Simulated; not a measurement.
Input of a run:

input.yaml

```yaml
crystal:
  lattice:
    - [3.9855, 0.0, 0.0]
    - [0.0, 2.8369, 2.84515]
    - [0.0, -2.8369, 2.84515]
  atoms:
    - { symbol: Ba, position: [0.0, 0.0, 0.0] }
    - { symbol: Ti, position: [0.5, 0.5124, 0.5124] }
    - { symbol: O, position: [0.5, 0.99184, 0.50524] }
    - { symbol: O, position: [0.5, 0.50524, 0.99184] }
    - { symbol: O, position: [0.0, 0.4874, 0.4874] }
hamiltonian:
  xc: lda
  pseudopotentials: { kind: paw }
  hubbard: { sites: [{ species: Ti, l: d, u_eff: 5.0 }] }
kpoints:
  mp_grid: { grid: [7, 7, 7] }
scf:
  occupations: { method: fermi_dirac, width: 0.05 }
  n_extra_bands: 12
output:
  forces: true
  stress: true
  eigenvalues: true
  dos: { projected: true, de: 0.05, nscf_kmesh: { grid: [11, 11, 11] } }
```

Potentials or basis: built-in PAW.

The run is started by

```bash
$ dft run input.yaml --threads 2 --pin off --max-ram 5632MiB --backend cpu --events-out ev --progress --plain --runs-dir out
```

Q: Estimate the band gap on the k mesh.

A: 2.46 eV, indirect (least direct gap 2.60 eV).

Q: What does it give for the pressure?

A: -7.0 GPa.

Q: What does it give for the largest force?

A: 0.239 eV/Å.

States per cell in windows of 1 eV (zero at the valence-band top; states under -8 eV left out):
```
from (eV)  total  O 2p  Ti 3d  O 2s  Ba 5p  Ba 6s  Ti 4s
     -8.0   0.00  0.00   0.00  0.00   0.00   0.00   0.00
     -7.0   0.00  0.00   0.00  0.00   0.00   0.00   0.00
     -6.0   0.00  0.00   0.00  0.00   0.00   0.00   0.00
     -5.0   1.13  0.82   0.14  0.01   0.00   0.00   0.12
     -4.0   3.29  2.36   0.70  0.02   0.03   0.06   0.05
     -3.0   5.31  4.18   0.67  0.02   0.21   0.04   0.01
     -2.0   3.34  2.90   0.23  0.02   0.06   0.02   0.01
     -1.0   4.93  4.59   0.11  0.02   0.09   0.01   0.00
      0.0   0.01  0.01   0.00  0.00   0.00   0.00   0.00
      1.0   0.00  0.00   0.00  0.00   0.00   0.00   0.00
      2.0   0.72  0.05   0.66  0.00   0.00   0.00   0.00
      3.0   4.33  0.64   3.48  0.02   0.00   0.03   0.00
      4.0   2.32  0.32   1.72  0.13   0.00   0.02   0.01
      5.0   1.30  0.23   0.73  0.08   0.00   0.00   0.01
      6.0   1.96  0.37   0.74  0.05   0.00   0.02   0.01
      7.0   2.92  0.26   0.29  0.05   0.00   0.18   0.11
```

Caveat: odd divisions of the mesh miss points on the zone boundary, where band edges often lie, so the gap on the mesh can be too wide; the pressure holds a Pulay correction of +0.7 GPa for the finite cutoff; spin-orbit coupling is left out, which moves the levels of the heavy elements; the PAW data sets come from PBE, with cores solved anew for the run's functional, which leaves a small shift of forces and pressure; the density of states is complete only up to the lowest level of the last band computed. A k mesh can miss the band edges.

Cost: the run behind this (5 atoms in its input) took 16 s of wall time on 2 threads of Intel Xeon 6975P-C (Granite Rapids), with a peak memory of 0.68 GiB. The host was shared with other jobs. The program was a development build.
